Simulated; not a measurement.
# BN: energies, forces and stress near the listed structure, part 2 of 2

How do energy, forces, pressure and gap of BN change under random distortions, further strains and shifts, swapped elements, other functionals? Each case is one self-consistent run.

DFT PBE, scalar-relativistic, plane waves, PAW. Earlier steps stand in the parts before.

## 8. A distortion of lower symmetry

What differs from the listed cell: strain xx, yy, zz, yz, xz, xy = +0.2, +0.2, +9.2, +0.0, +0.0, +0.0 %; atoms moved by 0.10 Å root mean square, at most 0.14 Å.

input.yaml reads:

```yaml
crystal:
  lattice:
    - [2.5091749671, 0.0, 0.0]
    - [-1.2545874836, 2.1730092641, 0.0]
    - [0.0, 0.0, 7.274496684]
  atoms:
    - { symbol: B, position: [0.3333333333, 0.6666666667, 0.2703194296] }
    - { symbol: B, position: [0.6666666667, 0.3333333333, 0.7296805704] }
    - { symbol: "N", position: [0.3333333333, 0.6666666667, 0.7438469771] }
    - { symbol: "N", position: [0.6666666667, 0.3333333333, 0.2561530229] }
basis:
  ecutwfc: 420
kpoints:
  mp_grid: { grid: [12, 12, 4] }
hamiltonian:
  xc: pbe
scf:
  occupations: { method: gaussian, width: 0.02 }
output:
  forces: true
  stress: true
  eigenvalues: true
  populations: true
```

The run is started by

```
$ dft run input.yaml --threads 1 --pin off --max-ram 1331MiB --backend cpu --events-out ev --progress --plain --runs-dir out
```

The program printed, shortened:

```text
Warning: RAYON_NUM_THREADS=1 ignored (pool sized by the plan → 1); use --threads N
[...]
Pseudopotentials: kind: paw
Pseudopotential: B, paw, valence charge 3, recommended cutoff 420 eV (normal), B.paw
Pseudopotential: N, paw, valence charge 5, recommended cutoff 420 eV (normal), N.paw
Functional definition: PBE
[...]
Crystal: 4 atoms, lattice volume = 39.664 Å³
Basis set: ecut = 420 eV, 775 PW (Γ), exchange–correlation on 36×36×100 points (8 copies of the dense FFT grid, shifted against one another)
Bands: 12, of which v1, the nominal top of the filled ones, is band 8 counted from 1 (7 counted from 0)
Symmetry: 12 space group operations
Space group: P-3m1 (ITA 164), of the structure as read, at distance tolerance 3.4e-5 Å
k-points: 69 of 576
[...]
SCF iter   1: F=—  HF=-1084.691620 eV  |F-HF|=—  |Δ(HF+E_count)|=         —  Δρ=2.37e-3  dr2=1.03e-3  ethr=1.77e-3  ⟨swp⟩=6.5  Hψ=5240  notcnv=0
[...]
SCF converged after 6 iterations
Free energy (F): -1084.693194 eV
[...]
E sigma→0 (E₀):  -1084.693194 eV
Fermi energy:    5.916890 eV
[...]
--- Forces (eV/Å), atoms counted from 1 ---
  atom   1  B      0.00000000    -0.00000000    -1.48164191
  atom   2  B      0.00000000     0.00000000     1.48164191
  atom   3  N      0.00000000    -0.00000000    -1.44280997
  atom   4  N     -0.00000000     0.00000000     1.44280997
[...]
--- Stress (GPa, compression-positive) ---
        0.906779       0.000000      -0.000000
       -0.000000       0.906779       0.000000
       -0.000000       0.000000      -0.197686
  P = ⅓ Tr σ = 0.5386 GPa (5.386 kbar)
--- Band table (eV; the first three rows and the last of 69) ---
  k-point 0: bands = ["-13.9020", "-13.7445", "-2.1012", "-0.6618", "2.5121", "2.5121", "2.5284", "2.5284", "8.4384", "13.0375", "14.9683", "15.3129"]
[...]
--- Löwdin populations: 4 sites ---
  site symbol       q [e]
     0      B      2.6028
     1      B      2.6028
     2      N      5.3359
     3      N      5.3359
  spilling = 0.007673 (of n_electrons = 16.000000)
```

It took 4.4 s on 1 thread of an x86-64 CPU, shared host; peak memory 0.34 GiB.

By site:

| atom | Löwdin electrons |
| --- | --- |
| B1 | 2.60 |
| B2 | 2.60 |
| N3 | 5.34 |
| N4 | 5.34 |

Sizes of the forces (eV/Å): B1 1.48, B2 1.48, N3 1.44, N4 1.44.

## 9. Random moves and strain, cell strained

What differs from the listed cell: strain xx, yy, zz, yz, xz, xy = -2.2, -3.0, -5.6, -0.4, -1.1, +1.0 %; atoms moved by 0.15 Å root mean square, at most 0.21 Å.

input.yaml reads:

```yaml
crystal:
  lattice:
    - [2.4492043658, 0.025365436, -0.0267426314]
    - [-1.202635071, 2.0915844486, 0.0050658825]
    - [-0.071141616, -0.025512396, 6.289771488]
  atoms:
    - { symbol: B, position: [0.342556334, 0.6509831621, 0.2525490903] }
    - { symbol: B, position: [0.7161380316, 0.3629387727, 0.7561805681] }
    - { symbol: "N", position: [0.3626832973, 0.7349113547, 0.7388623671] }
    - { symbol: "N", position: [0.5786246428, 0.2511713219, 0.2524079745] }
basis:
  ecutwfc: 420
kpoints:
  mp_grid: { grid: [12, 12, 4] }
hamiltonian:
  xc: pbe
scf:
  occupations: { method: gaussian, width: 0.02 }
output:
  forces: true
  stress: true
  eigenvalues: true
```

The run is started by

```
$ dft run input.yaml --threads 1 --pin off --max-ram 1331MiB --backend cpu --events-out ev --progress --plain --runs-dir out
```

The program printed, shortened:

```text
Warning: RAYON_NUM_THREADS=1 ignored (pool sized by the plan → 1); use --threads N
[...]
Pseudopotentials: kind: paw
Pseudopotential: B, paw, valence charge 3, recommended cutoff 420 eV (normal), B.paw
Pseudopotential: N, paw, valence charge 5, recommended cutoff 420 eV (normal), N.paw
Functional definition: PBE
[...]
Crystal: 4 atoms, lattice volume = 32.408 Å³
Basis set: ecut = 420 eV, 617 PW (Γ), exchange–correlation on 36×36×90 points (8 copies of the dense FFT grid, shifted against one another)
Bands: 12, of which v1, the nominal top of the filled ones, is band 8 counted from 1 (7 counted from 0)
Symmetry: 1 space group operations
Space group: P1 (ITA 1), of the structure as read, at distance tolerance 3.2e-5 Å
k-points: 292 of 576 (time reversal used)
[...]
SCF iter   1: F=—  HF=-1083.104696 eV  |F-HF|=—  |Δ(HF+E_count)|=         —  Δρ=4.56e-3  dr2=2.62e-3  ethr=1.77e-3  ⟨swp⟩=6.4  Hψ=22393  notcnv=0
[...]
SCF iter   6: F=-1083.106945 eV  HF=-1083.106945 eV  |F-HF|=1.61e-8  |Δ(HF+E_count)|=   1.09e-7  Δρ=9.93e-6  dr2=1.81e-8  ethr=6.25e-10  ⟨swp⟩=3.1  Hψ=14368  notcnv=0
[...]
SCF converged after 6 iterations
Free energy (F): -1083.106945 eV
[...]
E sigma→0 (E₀):  -1083.106945 eV
Fermi energy:    8.403696 eV
[...]
--- Forces (eV/Å), atoms counted from 1 ---
  atom   1  B     -4.53065917    -7.09516078     0.16935230
  atom   2  B     -3.12539426     4.24355326    -1.18160225
  atom   3  N      3.12661261    -4.30157209     1.23444232
  atom   4  N      4.52949169     7.15320765    -0.22213271
[...]
--- Stress (GPa, compression-positive) ---
       30.510551     -13.466826      -1.878967
      -13.466818      83.717900       2.111957
       -1.878948       2.111970       5.341128
  P = ⅓ Tr σ = 39.8565 GPa (398.565 kbar)
--- Band table (eV; the first three rows and the last of 292) ---
  k-point 0: bands = ["-12.5152", "-12.0835", "-1.1134", "1.5574", "2.0733", "3.1584", "6.2197", "7.0461", "11.2349", "14.8705", "16.3710", "17.1883"]
[...]
```

It took 20 s on 1 thread of an x86-64 CPU, shared host; peak memory 0.43 GiB.

Sizes of the forces (eV/Å): B1 8.42, B2 5.40, N3 5.46, N4 8.47.

## 10. Substitution of an element, cell strained: N → Bi, first probe

What differs from the listed cell: Bi takes all sites of N, and lengths are scaled by 1.298 as a first guess of the size; strain xx, yy, zz, yz, xz, xy = -1.9, -1.9, +1.1, +0.0, +0.0, +0.0 %.

input.yaml reads:

```yaml
crystal:
  lattice:
    - [3.1885862672, 0.0, 0.0]
    - [-1.5942931337, 2.7613967096, 0.0]
    - [0.0, 0.0, 8.7417806957]
  atoms:
    - { symbol: B, position: [0.3333333333, 0.6666666667, 0.25] }
    - { symbol: B, position: [0.6666666667, 0.3333333333, 0.75] }
    - { symbol: Bi, position: [0.3333333333, 0.6666666667, 0.75] }
    - { symbol: Bi, position: [0.6666666667, 0.3333333333, 0.25] }
basis:
  ecutwfc: 420
kpoints:
  mp_grid: { grid: [6, 6, 2] }
hamiltonian:
  xc: pbe
scf:
  occupations: { method: gaussian, width: 0.1 }
output:
  forces: true
  stress: true
  eigenvalues: true
```

The run is started by

```
$ dft run input.yaml --threads 1 --pin off --max-ram 1331MiB --backend cpu --events-out ev --progress --plain --runs-dir out
```

The program printed, shortened:

```text
[...]
SCF converged after 6 iterations
Free energy (F): -25089.594752 eV
[...]
E sigma→0 (E₀):  -25089.593036 eV
Entropy (-TS):   -0.003433 eV (-0.858 meV/atom)
Fermi energy:    11.727161 eV
[...]
--- Forces (eV/Å), atoms counted from 1 ---
  atom   1  B      0.00000000     0.00000000     0.00000000
  atom   2  B     -0.00000000    -0.00000000     0.00000000
  atom   3  Bi     0.00000000    -0.00000000     0.00000000
  atom   4  Bi    -0.00000000     0.00000000     0.00000000
[...]
--- Stress (GPa, compression-positive) ---
      131.774723       0.000000       0.000000
       -0.000000     131.774723       0.000000
        0.000000       0.000000      -0.173751
  P = ⅓ Tr σ = 87.7919 GPa (877.919 kbar)
--- Band table (eV; the first three rows and the last of 14) ---
  k-point 0: bands = ["-13.0889", "-13.0889", "-13.0889", "-13.0889", "-12.8299", "-12.8286", "-12.1713", "-12.1713", "-12.1703", "-12.1703", "-5.1879", "-5.0312", "4.5524", "5.9216", "11.7853", "11.7853", "11.8354", "11.8354", "12.8263", "16.1023", "16.9823", "17.2043"]
[...]
```

Run time: 3.2 s. Hardware: 1 thread of an x86-64 CPU, shared host; peak memory 0.35 GiB.

## 11. Substitution of an element, cell strained: N → Bi

Changes to input.yaml since step 10:

```diff
@@ -13,3 +13,3 @@
 kpoints:
-  mp_grid: { grid: [6, 6, 2] }
+  mp_grid: { grid: [15, 15, 6] }
 hamiltonian:
```

The run is started by

```
$ dft run input.yaml --threads 1 --pin off --max-ram 1331MiB --backend cpu --events-out ev --progress --plain --runs-dir out
```

The program printed, shortened:

```text
Warning: RAYON_NUM_THREADS=1 ignored (pool sized by the plan → 1); use --threads N
[...]
Pseudopotentials: kind: paw
Pseudopotential: B, paw, valence charge 3, recommended cutoff 420 eV (normal), B.paw
Pseudopotential: Bi, paw, valence charge 15, recommended cutoff 420 eV (normal), Bi.paw
Functional definition: PBE
[...]
Crystal: 4 atoms, lattice volume = 76.971 Å³
Basis set: ecut = 420 eV, 1517 PW (Γ), exchange–correlation on 48×48×120 points (8 copies of the dense FFT grid, shifted against one another)
Bands: 22, of which v1, the nominal top of the filled ones, is band 18 counted from 1 (17 counted from 0)
Symmetry: 24 space group operations
Space group: P63/mmc (ITA 194), of the structure as read, at distance tolerance 4.3e-5 Å
k-points: 108 of 1350
[...]
SCF iter   1: F=—  HF=-25089.609450 eV  |F-HF|=—  |Δ(HF+E_count)|=         —  Δρ=9.55e-3  dr2=1.67e-1  ethr=1.77e-3  ⟨swp⟩=7.3  Hψ=12844  notcnv=0
[...]
SCF iter   6: F=-25089.559641 eV  HF=-25089.559641 eV  |F-HF|=3.94e-8  |Δ(HF+E_count)|=   4.70e-8  Δρ=7.39e-6  dr2=5.48e-8  ethr=2.78e-10  ⟨swp⟩=8.5  Hψ=15255  notcnv=0
[...]
SCF converged after 6 iterations
Free energy (F): -25089.559641 eV
[...]
E sigma→0 (E₀):  -25089.556551 eV
Entropy (-TS):   -0.006180 eV (-1.545 meV/atom)
Fermi energy:    11.611572 eV
[...]
--- Forces (eV/Å), atoms counted from 1 ---
  atom   1  B      0.00000000     0.00000000     0.00000000
  atom   2  B     -0.00000000    -0.00000000     0.00000000
  atom   3  Bi     0.00000000    -0.00000000     0.00000000
  atom   4  Bi     0.00000000     0.00000000     0.00000000
[...]
--- Stress (GPa, compression-positive) ---
      133.743290       0.000000       0.000000
        0.000000     133.743290       0.000000
        0.000000       0.000000       0.624581
  P = ⅓ Tr σ = 89.3704 GPa (893.704 kbar)
--- Band table (eV; the first three rows and the last of 108) ---
[... band rows left out ...]
[...]
```

It took 19 s on 1 thread of an x86-64 CPU, shared host; peak memory 0.46 GiB.

## 12. Results

The summary covers parts 1 to 2.

| step | case | energy (meV/atom) | pressure (GPa) | largest force (eV/Å) | gap on the mesh (eV) |
| --- | --- | --- | --- | --- | --- |
| 2 | another functional, on a distorted cell: PBEsol | n/a | 13.9 | 0.00 | 4.24 |
| 5 | random moves and strain, cell strained | +0.0 | -18.1 | 1.22 | 3.96 |
| 8 | a distortion of lower symmetry | -59.2 | 0.5 | 1.48 | 4.31 |
| 9 | random moves and strain, cell strained | +337.4 | 39.9 | 8.47 | 2.70 |
| 11 | substitution of an element, cell strained: N → Bi | n/a | 89.4 | 0.00 | 0.00 |

Energies are counted from step 5, with the smearing taken to zero. Other atoms or functionals have another zero of energy (n/a). A gap of 0.00 means none on the mesh at this level.

Among the distorted cells of the listed formula and level the gap runs from 2.70 eV to 4.31 eV. Spin-orbit coupling is left out, which matters for the bands of Bi.

The gaps are Kohn-Sham values of a semilocal functional, not quasiparticle or optical gaps. 
